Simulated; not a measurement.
**WH (sextet): correlated methods under varied settings at distance W1–H2 = 1.373 Å**

What do other methods and options give for WH (sextet) at this geometry, and how long do they take?

The runs use an electronic-structure code, Gaussian basis; the settings change from run to run.

14 further runs of the same task are left out: 2 for a known fault of the program, 10 that didn't finish, 2 set aside as unsound or not needed.

## 1. What is computed

The geometry derives from a PBE0/def2-TZVP stationary point (not a proven minimum). One bond is set to the value named and the two fragments are kept rigid. No spin-orbit coupling is included. Elements past krypton take def2 core potentials.

2 atoms, charge 0, spin multiplicity 6.

Atoms are counted from 1 here; the program's logs count them from 0.

Bond lengths: W1–H2 1.373 Å.

Coordinates:

```xyz
2
charge 0, multiplicity 6
W     0.00000    0.00000    0.00000
H     0.00000    0.00000    1.37300
```

## 2. CCSD(T) on ROHF/def2-mTZVP

Contents of in.yaml:

```yaml
crystal:
  periodic: [false, false, false]
  atoms:
    - {symbol: W, position_ang: [0.000000, 0.000000, 0.000000]}
    - {symbol: H, position_ang: [0.000000, 0.000000, 1.373000]}
basis:
  gaussian: {orbitals: def2-mTZVP}
magnetization: {spin_polarized: false, initial_magnetization: 5}
correlation: {method: ccsd_t, electrons: valence}
```

Launch:

```
> dft run in.yaml --threads 1 --pin off --events-out ev --progress --plain --max-ram 2393MiB
```

What it wrote, shortened:

```text
Functional definition: HF
  name "HF"
  cite "Fock, Z. Phys. 61, 126 (1930) doi:10.1007/BF01340294"
  parent pbe
[...]
447 factors; integrals over basis functions are off by at most 3.1e-4 eV
[...]
mean field -1818.61094885 eV, -66.8327196716 hartree, gradient 1.3e-6 eV, S^2 8.750000; 2 other end points of the search recorded, 0 dependent functions left out
[...]
determinant -1818.61094885 eV, -66.8327196716 hartree, with singles and doubles -1823.48259546 eV, -67.0117493824 hartree
determinant -1816.60498234 eV, -66.7590017617 hartree, with singles and doubles -1821.39532318 eV, -66.9350435407 hartree
determinant -1816.53776054 eV, -66.7565314064 hartree, with singles and doubles -1821.34088584 eV, -66.9330430053 hartree
reference -1818.61094885 eV, -66.8327196716 hartree; 10, 5 occupied and 29, 34 virtual orbitals, 447 factors
second order -4.38083884 eV of doubles, -0.12576583 eV of singles
cycle   1  -4.87359168 eV  change   -1.1e-1 eV  update   1.1e-2
[...]
cycle   9  -4.88109779 eV  change    4.5e-6 eV  update   1.1e-5
perturbative correction -0.09563810 eV, -0.0035146354 hartree
Total energy: -1823.58768474 eV, -67.0156113422 hartree
```

Run time: 1.7 s. Hardware: 1 thread of Arm Neoverse V2, shared host.

From the report: correlation -4.9767 eV; T1 0.020; largest double amplitude 0.04.

## 3. CASSCF(5,6)/def2-SVPD

Contents of in.yaml:

```yaml
crystal:
  periodic: [false, false, false]
  atoms:
    - {symbol: W, position_ang: [0.000000, 0.000000, 0.000000]}
    - {symbol: H, position_ang: [0.000000, 0.000000, 1.373000]}
basis:
  gaussian: {orbitals: def2-SVPD}
magnetization: {spin_polarized: false, initial_magnetization: 5}
correlation: {active_space: {window: {electrons: 5, orbitals: 6}}}
output: {forces: true}
```

Same command.

What it wrote:

```text
Functional definition: HF
  name "HF"
  cite "Fock, Z. Phys. 61, 126 (1930) doi:10.1007/BF01340294"
  parent pbe
  exchange = exact_x
  correlation = 0
401 factors; integrals over basis functions are off by at most 6.2e-4 eV
mean field evaluation 1: about -1818.1382 eV, gradient 1.1e1 eV
mean field evaluation 2: about -1818.1396 eV, gradient 1.1e1 eV
mean field evaluation 4: about -1818.9760 eV, gradient 1.3e0 eV
mean field evaluation 8: about -1819.0114 eV, gradient 3.0e-3 eV
mean field -1819.01143167 eV, -66.8474371435 hartree, gradient 5.5e-6 eV, S^2 8.750000; 0 other end points of the search recorded, 0 dependent functions left out
reference -1819.01143167 eV, -66.8474371435 hartree; 10, 5 occupied and 33, 38 virtual orbitals, 401 factors
state -1819.01143167 eV, -66.8474371435 hartree
the calculation of the forces begins
Total energy: -1819.01143167 eV, -66.8474371435 hartree
Atom 0 at     0.000000     0.000000     0.000000 Å, force    -0.000000    -0.000000   -10.918936 eV/Å
Atom 1 at     0.000000     0.000000     1.373000 Å, force     0.000000     0.000000    10.918936 eV/Å
Dipole moment:    -0.000000     0.000000    -0.364538 e Å
```

It took 0.42 s on 1 thread of Arm Neoverse V2, shared host.

From the report: 6 determinants; active occupations 1.00, 1.00, 1.00, 1.00, 1.00, 0.00. With so small a space the active step adds no correlation: the energy is the mean field's.

## 4. CCSD(T) on UHF/def2-SVP

Contents of in.yaml:

```yaml
crystal:
  periodic: [false, false, false]
  atoms:
    - {symbol: W, position_ang: [0.000000, 0.000000, 0.000000]}
    - {symbol: H, position_ang: [0.000000, 0.000000, 1.373000]}
basis:
  gaussian: {orbitals: def2-SVP}
magnetization: {spin_polarized: true, initial_magnetization: 5}
correlation: {method: ccsd_t, electrons: valence}
output: {forces: true}
```

The command is unchanged.

What it wrote, shortened:

```text
Functional definition: HF
  name "HF"
  cite "Fock, Z. Phys. 61, 126 (1930) doi:10.1007/BF01340294"
  parent pbe
[...]
370 factors; integrals over basis functions are off by at most 6.3e-4 eV
[...]
mean field -1819.16913868 eV, -66.8532327695 hartree, gradient 4.3e-6 eV, S^2 8.773266; 2 other end points of the search recorded, 0 dependent functions left out
determinant -1819.16913868 eV, -66.8532327695 hartree, with singles and doubles -1825.14188200 eV, -67.0727270377 hartree
determinant -1816.98980813 eV, -66.7731438489 hartree, with singles and doubles -1822.56760590 eV, -66.9781241360 hartree
determinant -1816.88417563 eV, -66.7692619262 hartree, with singles and doubles -1822.48425708 eV, -66.9750611236 hartree
reference -1819.16913868 eV, -66.8532327695 hartree; 10, 5 occupied and 27, 32 virtual orbitals, 370 factors
second order -5.85178090 eV of doubles, -0.00000000 eV of singles
cycle   1  -5.97348126 eV  change   -7.4e-4 eV  update   7.2e-4
[...]
cycle   8  -5.97374523 eV  change    7.6e-7 eV  update   7.0e-7
perturbative correction -0.13666178 eV, -0.0050222279 hartree
[...]
Total energy: -1825.27954569 eV, -67.0777860853 hartree
Atom 0 at     0.000000     0.000000     0.000000 Å, force     0.000000    -0.000000   -10.304256 eV/Å
Atom 1 at     0.000000     0.000000     1.373000 Å, force    -0.000000    -0.000000    10.304256 eV/Å
Dipole moment:     0.000000    -0.000000    -0.358737 e Å
```

Run time: 3 s. Hardware: 1 thread of Arm Neoverse V2, shared host.

From the report: ⟨S²⟩ of the determinant 8.773 (pure sextet: 8.75); correlation -6.1104 eV; T1 0.017; largest double amplitude 0.05.

## 5. CASSCF(5,9)/def2-SVP

Contents of in.yaml:

```yaml
crystal:
  periodic: [false, false, false]
  atoms:
    - {symbol: W, position_ang: [0.000000, 0.000000, 0.000000]}
    - {symbol: H, position_ang: [0.000000, 0.000000, 1.373000]}
basis:
  gaussian: {orbitals: def2-SVP}
magnetization: {spin_polarized: false, initial_magnetization: 5}
correlation: {active_space: {window: {electrons: 5, orbitals: 9}, states: [{multiplicity: 6, weights: [1, 1]}], root: 1}}
accuracy: high
```

Same command.

What it wrote:

```text
Functional definition: HF
  name "HF"
  cite "Fock, Z. Phys. 61, 126 (1930) doi:10.1007/BF01340294"
  parent pbe
  exchange = exact_x
  correlation = 0
711 factors; integrals over basis functions are off by at most 2.8e-9 eV
mean field evaluation 1: about -1818.1775 eV, gradient 1.1e1 eV
mean field evaluation 2: about -1818.1795 eV, gradient 1.1e1 eV
mean field evaluation 4: about -1818.9560 eV, gradient 1.3e0 eV
mean field evaluation 8: about -1818.9830 eV, gradient 1.2e-3 eV
mean field -1818.98296889 eV, -66.8463911559 hartree, gradient 1.5e-8 eV, S^2 8.750000; 0 other end points of the search recorded, 0 dependent functions left out
reference -1818.98296889 eV, -66.8463911559 hartree; 10, 5 occupied and 27, 32 virtual orbitals, 711 factors
state -1819.07413913 eV, -66.8497416003 hartree
state -1816.94148259 eV, -66.7713679180 hartree
Total energy: -1816.94148259 eV, -66.7713679180 hartree
```

Run time: 2.6 s. Hardware: 1 thread of Arm Neoverse V2, shared host.

From the report: 126 determinants; active occupations (of the averaged states) 1.00, 1.00, 1.00, 1.00, 0.50, 0.50, 0.00, 0.00, 0.00.

## 6. CCSD on UHF/def2-SVP

Contents of in.yaml:

```yaml
crystal:
  periodic: [false, false, false]
  atoms:
    - {symbol: W, position_ang: [0.000000, 0.000000, 0.000000]}
    - {symbol: H, position_ang: [0.000000, 0.000000, 1.373000]}
basis:
  gaussian: {orbitals: def2-SVP}
magnetization: {spin_polarized: true, initial_magnetization: 5}
correlation: {method: ccsd, electrons: all}
output: {forces: true}
```

Same command.

What it wrote, shortened:

```text
Functional definition: HF
  name "HF"
  cite "Fock, Z. Phys. 61, 126 (1930) doi:10.1007/BF01340294"
  parent pbe
[...]
370 factors; integrals over basis functions are off by at most 6.3e-4 eV
[...]
mean field -1819.16913868 eV, -66.8532327695 hartree, gradient 4.3e-6 eV, S^2 8.773266; 2 other end points of the search recorded, 0 dependent functions left out
determinant -1819.16913868 eV, -66.8532327695 hartree, with singles and doubles -1825.14188200 eV, -67.0727270377 hartree
determinant -1816.98980813 eV, -66.7731438489 hartree, with singles and doubles -1822.56760590 eV, -66.9781241360 hartree
determinant -1816.88417563 eV, -66.7692619262 hartree, with singles and doubles -1822.48425708 eV, -66.9750611236 hartree
reference -1819.16913868 eV, -66.8532327695 hartree; 10, 5 occupied and 27, 32 virtual orbitals, 370 factors
second order -5.85178090 eV of doubles, -0.00000000 eV of singles
cycle   1  -5.97348126 eV  change   -7.4e-4 eV  update   7.2e-4
[...]
cycle   8  -5.97374523 eV  change    7.6e-7 eV  update   7.0e-7
[...]
Total energy: -1825.14288391 eV, -67.0727638574 hartree
Atom 0 at     0.000000     0.000000     0.000000 Å, force    -0.000000    -0.000000   -10.313985 eV/Å
Atom 1 at     0.000000     0.000000     1.373000 Å, force     0.000000     0.000000    10.313985 eV/Å
Dipole moment:    -0.000000     0.000000    -0.364978 e Å
```

It took 2.3 s on 1 thread of Arm Neoverse V2, shared host.

From the report: ⟨S²⟩ of the determinant 8.773 (pure sextet: 8.75); correlation -5.9737 eV; T1 0.017; largest double amplitude 0.05.

## 7. NEVPT2(5,7)/def2-mTZVP

Contents of in.yaml:

```yaml
crystal:
  periodic: [false, false, false]
  atoms:
    - {symbol: W, position_ang: [0.000000, 0.000000, 0.000000]}
    - {symbol: H, position_ang: [0.000000, 0.000000, 1.373000]}
basis:
  gaussian: {orbitals: def2-mTZVP}
magnetization: {spin_polarized: false, initial_magnetization: 5}
correlation: {method: sc_nevpt2, electrons: valence, active_space: {window: {electrons: 5, orbitals: 7}}}
accuracy: high
```

Same command.

What it wrote:

```text
Functional definition: HF
  name "HF"
  cite "Fock, Z. Phys. 61, 126 (1930) doi:10.1007/BF01340294"
  parent pbe
  exchange = exact_x
  correlation = 0
770 factors; integrals over basis functions are off by at most 3.3e-9 eV
mean field evaluation 1: about -1817.8625 eV, gradient 9.5e0 eV
mean field evaluation 2: about -1817.8678 eV, gradient 9.5e0 eV
mean field evaluation 4: about -1818.5777 eV, gradient 2.1e0 eV
mean field evaluation 8: about -1818.6098 eV, gradient 2.8e-1 eV
mean field evaluation 16: about -1818.6110 eV, gradient 2.4e-8 eV
mean field -1818.61099956 eV, -66.8327215349 hartree, gradient 2.6e-8 eV, S^2 8.750000; 0 other end points of the search recorded, 0 dependent functions left out
reference -1818.61099956 eV, -66.8327215349 hartree; 10, 5 occupied and 29, 34 virtual orbitals, 770 factors
state -1818.67338991 eV, -66.8350143382 hartree
state -1818.67338991 eV, -66.8350143382 hartree; corrected -1823.14299457 eV, -66.9992692797 hartree
Total energy: -1823.14299457 eV, -66.9992692797 hartree
```

Run time: 3.4 s. Hardware: 1 thread of Arm Neoverse V2, shared host.

From the report: 7 determinants; active occupations 1.00, 1.00, 1.00, 1.00, 1.00, 0.00, 0.00.

## 8. CCSDT(Q)/B/def2-SVPD

Contents of in.yaml:

```yaml
crystal:
  periodic: [false, false, false]
  atoms:
    - {symbol: W, position_ang: [0.000000, 0.000000, 0.000000]}
    - {symbol: H, position_ang: [0.000000, 0.000000, 1.373000]}
basis:
  gaussian: {orbitals: def2-SVPD, point_charges: [{charge: 1.00, position_ang: [3.075, 0.566, 0.099]}]}
magnetization: {spin_polarized: true, initial_magnetization: 5}
hamiltonian: {xc: {name: PBE}}
correlation: {method: ccsdt_q_b, electrons: outside_noble_gas}
```

Same command.

What it wrote, shortened:

```text
Functional definition: PBE
  name "PBE"
  cite "Perdew, Burke & Ernzerhof, Phys. Rev. Lett. 77, 3865 (1996) doi:10.1103/PhysRevLett.77.3865"
  parent pbe
[...]
692 factors; integrals over basis functions are off by at most 1.1e-7 eV
[...]
mean field -1838.08873625 eV, -67.5485151558 hartree, gradient 9.3e-7 eV, S^2 8.755946; 0 other end points of the search recorded, 0 dependent functions left out
4 core orbitals not correlated: weight in the atoms' cores, before any rotation towards them, 0.996 or more for the frozen orbitals, at most 0.003 for the correlated occupied ones
reference -1819.77343083 eV, -66.8754400964 hartree; 6, 1 occupied and 33, 38 virtual orbitals, 692 factors
second order -2.64584884 eV of doubles, -0.16550160 eV of singles
cycle   1  -2.95793917 eV  change   -1.5e-1 eV  update   5.1e-2
[...]
cycle  16  -3.12708002 eV  change   -5.5e-7 eV  update   5.7e-7
perturbative correction -0.00298730 eV, -0.0001097811 hartree
Total energy: -1822.90349815 eV, -66.9904679487 hartree
```

Run time: 9 s. Hardware: 1 thread of Arm Neoverse V2, shared host.

From the report: ⟨S²⟩ of the determinant 8.756 (pure sextet: 8.75); correlation -3.1301 eV; T1 0.028; largest double amplitude 0.04. The orbitals are Kohn-Sham ones, so correlation energy and T1 don't compare with those on Hartree-Fock orbitals.

## 9. All runs side by side

```tsv
level	correlated	functions	energy (eV)	time
CCSD(T) on ROHF/def2-mTZVP	valence	39	-1823.5877	1.7 s
CASSCF(5,6)/def2-SVPD		43	-1819.0114	0.42 s
CCSD(T) on UHF/def2-SVP	valence	37	-1825.2795	3 s
CASSCF(5,9)/def2-SVP (excited root 1 of an average)		37	-1816.9415	2.6 s
CCSD on UHF/def2-SVP	all	37	-1825.1429	2.3 s
NEVPT2(5,7)/def2-mTZVP	valence	39	-1823.1430	3.4 s
CCSDT(Q)/B/def2-SVPD (beside a point charge, on PBE orbitals)	outside noble gas	43	-1822.9035	9 s
```

## 10. Results

```
quantity                                                               value
    runs                                                                   7
quickest                                       CASSCF(5,6)/def2-SVPD, 0.42 s
 slowest  CCSDT(Q)/B/def2-SVPD (beside a point charge, on PBE orbitals), 9 s
```

**Reading.** Total energies in different bases, with other cores or another treatment of relativity can't be set against each other. CCSDT(Q)/B/def2-SVPD (beside a point charge, on PBE orbitals) took 21 times as long as CASSCF(5,6)/def2-SVPD; the jobs differ in more than the method.
